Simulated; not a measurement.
**The first electron to leave Hf⁴⁺**

Hf⁴⁺ stands in [Xe] 4f14. From which sub-shell is an electron easiest to take? Each removal is a run of its own. The parent's configuration is the lowest that an earlier search found at this level.

Program: a radial shooting solver on a logarithmic mesh, Libxc functionals. Level of theory: scalar-relativistic Kohn-Sham, PBEsol, spin-polarised, spherical densities, finite nucleus; open shells are filled with parallel spins first. These are calculated values, not measurements, unless marked.

3 further runs of the same task are left out: 3 set aside as unsound or not needed.

## 1. The atom as given

```
element            : hafnium (Z = 72)
charge             : +4
electrons          : 68
configuration      : [Xe] 4f14
nuclear rms radius : 5.347 fm
```

Outer shells as boxes (Hund's rule):

Hf⁴⁺
```
[Xe] core
4f [↑↓][↑↓][↑↓][↑↓][↑↓][↑↓][↑↓]
```

In the logs a row gives level, spin channel, occupation and eigenvalue; Etot, Ekin, Encl (electron-nucleus), Eh (Hartree) and Exc are energies, all in hartree; err is the last residual, it the number of iterations.

## 2. The parent, Hf⁴⁺

From an earlier run at this level the parent has E = -15068.787480 hartree and these outer levels (eV):

```
level  occupation  energy (eV)
   3p           6      -2177.8
   3d          10      -1696.9
   4s           2      -552.99
   4p           6      -419.88
   4d          10      -247.72
   5s           2      -107.92
   5p           6      -75.773
   4f          14      -57.982
```

## 3. Remove 4f: [Xe] 4f13

Input:

```text
Z 72
configuration [Xe] 4f13
relativity scalar-relativistic
functional pbe_sol,pbe_sol
spin polarised
nucleus finite rms 5.347 fm
c 137.035999084
```

Output:

```text
1s      1   1.0000       -2399.97804851
2s      1   1.0000        -412.51810868
2p      1   3.0000        -362.64362304
3s      1   1.0000         -95.91454626
3p      1   3.0000         -81.00889839
3d      1   5.0000         -63.33021703
4s      1   1.0000         -21.27922382
4p      1   3.0000         -16.37829814
4d      1   5.0000         -10.03837720
4f      1   7.0000          -3.02538413
5s      1   1.0000          -4.69266729
5p      1   3.0000          -3.45762493
1s      2   1.0000       -2399.97805442
2s      2   1.0000        -412.51734661
2p      2   3.0000        -362.64305100
3s      2   1.0000         -95.89423715
3p      2   3.0000         -80.98853838
3d      2   5.0000         -63.31458790
4s      2   1.0000         -21.24100483
4p      2   3.0000         -16.34106498
4d      2   5.0000         -10.00211404
4f      2   6.0000          -2.99151974
5s      2   1.0000          -4.67716781
5p      2   3.0000          -3.44634866
Etot -15066.231186503157
Ekin 16501.815439884227
Encl -37006.82058092272
Eh 5739.598548611595
Exc -300.82459407625686
err 5.412047799134656e-09
it 14
```

E − E(parent) = 69.560 eV.

## 4. Remove 5p: [Kr] 4d10 4f14 5s2 5p5

Settings, as their differences from step 3:

```diff
@@ -1,3 +1,3 @@
 Z 72
-configuration [Xe] 4f13
+configuration [Kr] 4d10 4f14 5s2 5p5
 relativity scalar-relativistic
```

Output:

```text
1s      1   1.0000       -2399.77482531
2s      1   1.0000        -412.26928323
2p      1   3.0000        -362.40098451
3s      1   1.0000         -95.60494014
3p      1   3.0000         -80.70043643
3d      1   5.0000         -63.02818796
4s      1   1.0000         -20.99060445
4p      1   3.0000         -16.10043547
4d      1   5.0000          -9.77470439
4f      1   7.0000          -2.79688341
5s      1   1.0000          -4.61362878
5p      1   3.0000          -3.40365408
1s      2   1.0000       -2399.77126360
2s      2   1.0000        -412.26738235
2p      2   3.0000        -362.39803722
3s      2   1.0000         -95.60313525
3p      2   3.0000         -80.69829834
3d      2   5.0000         -63.02598268
4s      2   1.0000         -20.98699342
4p      2   3.0000         -16.09646924
4d      2   5.0000          -9.76937557
4f      2   7.0000          -2.78514751
5s      2   1.0000          -4.57753331
5p      2   2.0000          -3.36560378
Etot -15065.71592853098
Ekin 16500.91320148493
Encl -37020.927248041466
Eh 5755.5321970104305
Exc -301.2340789848772
err 1.0302821020902317e-08
it 14
```

E − E(parent) = 83.581 eV.

## 5. Remove 5s: [Kr] 4d10 4f14 5s1 5p6

Input:

```text
Z 72
configuration [Kr] 4d10 4f14 5s1 5p6
relativity scalar-relativistic
functional pbe_sol,pbe_sol
spin polarised
nucleus finite rms 5.347 fm
c 137.035999084
```

Output:

```text
1s      1   1.0000       -2399.83470277
2s      1   1.0000        -412.32571423
2p      1   3.0000        -362.45655855
3s      1   1.0000         -95.65886153
3p      1   3.0000         -80.75418416
3d      1   5.0000         -63.08225350
4s      1   1.0000         -21.04724749
4p      1   3.0000         -16.15749280
4d      1   5.0000          -9.83185861
4f      1   7.0000          -2.85023157
5s      1   1.0000          -4.65123207
5p      1   3.0000          -3.43266733
1s      2   1.0000       -2399.82926772
2s      2   1.0000        -412.32240408
2p      2   3.0000        -362.45324920
3s      2   1.0000         -95.65576739
3p      2   3.0000         -80.75102964
3d      2   5.0000         -63.07910511
4s      2   1.0000         -21.04163444
4p      2   3.0000         -16.15101525
4d      2   5.0000          -9.82293920
4f      2   7.0000          -2.83419850
5s      2   0.0000          -4.61180640
5p      2   3.0000          -3.39660149
Etot -15064.502684239127
Ekin 16499.21218850657
Encl -37014.61376021741
Eh 5752.043879017609
Exc -301.1449915458941
err 1.1957091953950879e-08
it 14
```

E − E(parent) = 116.60 eV.

## 6. Remove 4d: [Kr] 4d9 4f14 5s2 5p6

Input:

```text
Z 72
configuration [Kr] 4d9 4f14 5s2 5p6
relativity scalar-relativistic
functional pbe_sol,pbe_sol
spin polarised
nucleus finite rms 5.347 fm
c 137.035999084
```

Output:

```text
1s      1   1.0000       -2400.26291992
2s      1   1.0000        -412.77734986
2p      1   3.0000        -362.91046352
3s      1   1.0000         -96.00688857
3p      1   3.0000         -81.10380404
3d      1   5.0000         -63.44963944
4s      1   1.0000         -21.34511233
4p      1   3.0000         -16.44210373
4d      1   5.0000         -10.09917887
4f      1   7.0000          -3.06559573
5s      1   1.0000          -4.70208265
5p      1   3.0000          -3.46345236
1s      2   1.0000       -2400.26218265
2s      2   1.0000        -412.75228800
2p      2   3.0000        -362.88998497
3s      2   1.0000         -95.99361499
3p      2   3.0000         -81.08934830
3d      2   5.0000         -63.42842187
4s      2   1.0000         -21.29406187
4p      2   3.0000         -16.39250490
4d      2   4.0000         -10.05175805
4f      2   7.0000          -3.02898659
5s      2   1.0000          -4.69305065
5p      2   3.0000          -3.45781931
Etot -15059.226886094175
Ekin 16494.62243877907
Encl -36986.69524610846
Eh 5733.374760973766
Exc -300.52883973855336
err 9.262243765999471e-09
it 14
```

E − E(parent) = 260.16 eV.

## 7. Ion rearranged (move 4f to 6s after a removal): [Xe] 4f12 6s1

Settings, as their differences from step 6:

```diff
@@ -1,3 +1,3 @@
 Z 72
-configuration [Kr] 4d9 4f14 5s2 5p6
+configuration [Xe] 4f12 6s1
 relativity scalar-relativistic
```

Output:

```text
1s      1   1.0000       -2400.50253819
2s      1   1.0000        -413.07812580
2p      1   3.0000        -363.19911959
3s      1   1.0000         -96.52810171
3p      1   3.0000         -81.62159208
3d      1   5.0000         -63.93691067
4s      1   1.0000         -21.86292085
4p      1   3.0000         -16.95028660
4d      1   5.0000         -10.59529396
4f      1   7.0000          -3.54558569
5s      1   1.0000          -5.02300542
5p      1   3.0000          -3.74239654
6s      1   1.0000          -1.84524316
1s      2   1.0000       -2400.50137554
2s      2   1.0000        -413.07578501
2p      2   3.0000        -363.19721202
3s      2   1.0000         -96.48487326
3p      2   3.0000         -81.57825742
3d      2   5.0000         -63.90348240
4s      2   1.0000         -21.78243420
4p      2   3.0000         -16.87180358
4d      2   5.0000         -10.51856698
4f      2   5.0000          -3.47192088
5s      2   1.0000          -4.98544834
5p      2   3.0000          -3.70918879
6s      2   0.0000          -1.78359485
Etot -15064.774553921348
Ekin 16500.83830220111
Encl -36970.237313356876
Eh 5704.604680176029
Exc -299.98022294161274
err 1.200647991198535e-09
it 16
```

E − E(parent) = 109.20 eV.

## 8. Ion rearranged (move 4f to 6p after a removal): [Xe] 4f12 6p1

Settings, as their differences from step 7:

```diff
@@ -1,3 +1,3 @@
 Z 72
-configuration [Xe] 4f12 6s1
+configuration [Xe] 4f12 6p1
 relativity scalar-relativistic
```

Output:

```text
1s      1   1.0000       -2400.54976928
2s      1   1.0000        -413.12532131
2p      1   3.0000        -363.24629463
3s      1   1.0000         -96.57536445
3p      1   3.0000         -81.66886875
3d      1   5.0000         -63.98424336
4s      1   1.0000         -21.91024331
4p      1   3.0000         -16.99754265
4d      1   5.0000         -10.64243503
4f      1   7.0000          -3.59232146
5s      1   1.0000          -5.06763207
5p      1   3.0000          -3.78360681
6p      1   1.0000          -1.51669742
1s      2   1.0000       -2400.54892963
2s      2   1.0000        -413.12325286
2p      2   3.0000        -363.24437844
3s      2   1.0000         -96.53231311
3p      2   3.0000         -81.62563589
3d      2   5.0000         -63.95091523
4s      2   1.0000         -21.82998138
4p      2   3.0000         -16.91935357
4d      2   5.0000         -10.56609619
4f      2   5.0000          -3.51917075
5s      2   1.0000          -5.03126578
5p      2   3.0000          -3.75382957
6p      2   0.0000          -1.45387385
Etot -15064.42036874928
Ekin 16500.377257616856
Encl -36966.34096243659
Eh 5701.472202695852
Exc -299.9288666254006
err 1.995147979439544e-09
it 15
```

E − E(parent) = 118.84 eV.

## 9. Ion rearranged (move 4f to 5d after a removal): [Xe] 4f12 5d1

Settings, as their differences from step 8:

```diff
@@ -1,3 +1,3 @@
 Z 72
-configuration [Xe] 4f12 6p1
+configuration [Xe] 4f12 5d1
 relativity scalar-relativistic
```

Output:

```text
1s      1   1.0000       -2400.34430389
2s      1   1.0000        -412.91432881
2p      1   3.0000        -363.03512443
3s      1   1.0000         -96.36927572
3p      1   3.0000         -81.46278331
3d      1   5.0000         -63.77726593
4s      1   1.0000         -21.70693917
4p      1   3.0000         -16.79414002
4d      1   5.0000         -10.43901001
4f      1   7.0000          -3.39230285
5s      1   1.0000          -4.88903825
5p      1   3.0000          -3.62106134
5d      1   1.0000          -2.09292352
1s      2   1.0000       -2400.34440605
2s      2   1.0000        -412.91025694
2p      2   3.0000        -363.03194842
3s      2   1.0000         -96.32599880
3p      2   3.0000         -81.41930329
3d      2   5.0000         -63.74291903
4s      2   1.0000         -21.62553101
4p      2   3.0000         -16.71497086
4d      2   5.0000         -10.36145237
4f      2   5.0000          -3.31588846
5s      2   1.0000          -4.83515315
5p      2   3.0000          -3.56886475
5d      2   0.0000          -2.04420029
Etot -15065.114766852268
Ekin 16500.974110340292
Encl -36980.881197217495
Eh 5715.022219620709
Exc -300.22989959577274
err 8.054523945509491e-09
it 15
```

E − E(parent) = 99.940 eV.

## 10. Results

```
                                          case     final configuration  Δ-SCF (eV)  −ε of the level emptied (eV)
                                     remove 4f               [Xe] 4f13      69.560                        57.982
                                     remove 5p  [Kr] 4d10 4f14 5s2 5p5      83.581                        75.773
ion rearranged (move 4f to 5d after a removal)           [Xe] 4f12 5d1      99.940                             -
ion rearranged (move 4f to 6s after a removal)           [Xe] 4f12 6s1      109.20                             -
                                     remove 5s  [Kr] 4d10 4f14 5s1 5p6      116.60                        107.92
ion rearranged (move 4f to 6p after a removal)           [Xe] 4f12 6p1      118.84                             -
                                     remove 4d   [Kr] 4d9 4f14 5s2 5p6      260.16                        247.72
```

What this shows: Removal from 4f costs least (69.560 eV), ahead of 5p (83.581 eV). 4f is also the highest occupied level of the parent. NIST lists 68.37 eV (semi-empirical), between the same two configurations. Open shells are spherical and high-spin; term and fine-structure splittings are not resolved. Spin-orbit splitting is averaged out at the scalar-relativistic level.

Cost: 8 timed runs behind this needed 0.31 to 0.35 s of wall time each (median 0.32 s), on one thread (processor not recorded).
